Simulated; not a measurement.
# Al2O3: the cost of one run

Program: an electronic-structure code. Level of theory: DFT LDA, scalar-relativistic, plane waves, PAW. These are calculated values, not measurements.

16 further runs of the same task are left out: 16 set aside as unsound or not needed. Runs told in other sessions of the task aren't counted.

## 1. The system as given

The structure is trigonal, space group R-3 (No. 148). The conventional cell has a = 4.771 Å, b = 4.771 Å, c = 13.293 Å, α = 90.00°, β = 90.00°, γ = 120.00°. Around Al (site symmetry -3) lie 6 O at 1.90 Å. Al (site symmetry 3) has 6 O at 1.82 to 1.99 Å in its first shell of neighbours. O (site symmetry 1) is surrounded by 4 Al at 1.82 to 1.99 Å.

As a file:

```
CELL_PARAMETERS angstrom
2.38540 1.37721 4.43102
-2.38540 1.37721 4.43102
0.00000 -2.75443 4.43102
ATOMIC_POSITIONS crystal
Al 0.00000 0.00000 0.00000
Al 0.50000 0.50000 0.50000
Al 0.69356 0.69356 0.69356
Al 0.30644 0.30644 0.30644
O 0.39547 0.10873 0.72082
O 0.89127 0.27918 0.60453
O 0.27918 0.60453 0.89127
O 0.72082 0.39547 0.10873
O 0.10873 0.72082 0.39547
O 0.60453 0.89127 0.27918
```

It goes back to an entry of the Materials Project, which need not be the stable form.

This cell was relaxed beforehand with the same method: volume 8.73 Å³/atom, gap on the mesh 6.18 eV.

## 2. What is varied

The energy is mapped over the lattice constants a and c of the conventional cell.

First coordinate, lattice constant a (and b): 7 values from 4.628 to 4.914 Å. Second coordinate, lattice constant c: 7 values from 11.70 to 14.89 Å.

Nothing else is relaxed (fractional coordinates fixed). Energies count from the relaxed crystal. Points are written as (first, second).

## 3. Grid point (4.628 Å, 11.70 Å)

Contents of input.yaml:

```yaml
crystal:
  lattice:
    - [2.31385, 1.3359019204, 3.8993]
    - [-2.31385, 1.3359019204, 3.8993]
    - [0.0, -2.6718038407, 3.8993]
  atoms:
    - { symbol: Al, position: [0.0, 0.0, 0.0] }
    - { symbol: Al, position: [0.5, 0.5, 0.5] }
    - { symbol: Al, position: [0.6935566717, 0.6935566717, 0.6935566717] }
    - { symbol: Al, position: [0.3064433283, 0.3064433283, 0.3064433283] }
    - { symbol: O, position: [0.3954650873, 0.1087328696, 0.7208154607] }
    - { symbol: O, position: [0.8912671304, 0.2791845393, 0.6045349127] }
    - { symbol: O, position: [0.2791845393, 0.6045349127, 0.8912671304] }
    - { symbol: O, position: [0.7208154607, 0.3954650873, 0.1087328696] }
    - { symbol: O, position: [0.1087328696, 0.7208154607, 0.3954650873] }
    - { symbol: O, position: [0.6045349127, 0.8912671304, 0.2791845393] }
basis:
  ecutwfc: 520.0
kpoints:
  mp_grid: { grid: [6, 6, 6] }
hamiltonian:
  xc: lda
  pseudopotentials: { kind: paw, paw: { folder: soft_1 } }
scf:
  occupations: { method: gaussian, width: 0.05 }
output:
  forces: true
  stress: true
  eigenvalues: true
```

On the command line:

```console
$ dft run input.yaml --threads 2 --pin off --max-ram 4096MiB --backend cpu --events-out ev --progress --plain --runs-dir out
```

What time and memory should one allow on 2 threads of Arm Neoverse N1, shared host?

About 8.9 s, with a peak of 0.38 GiB.
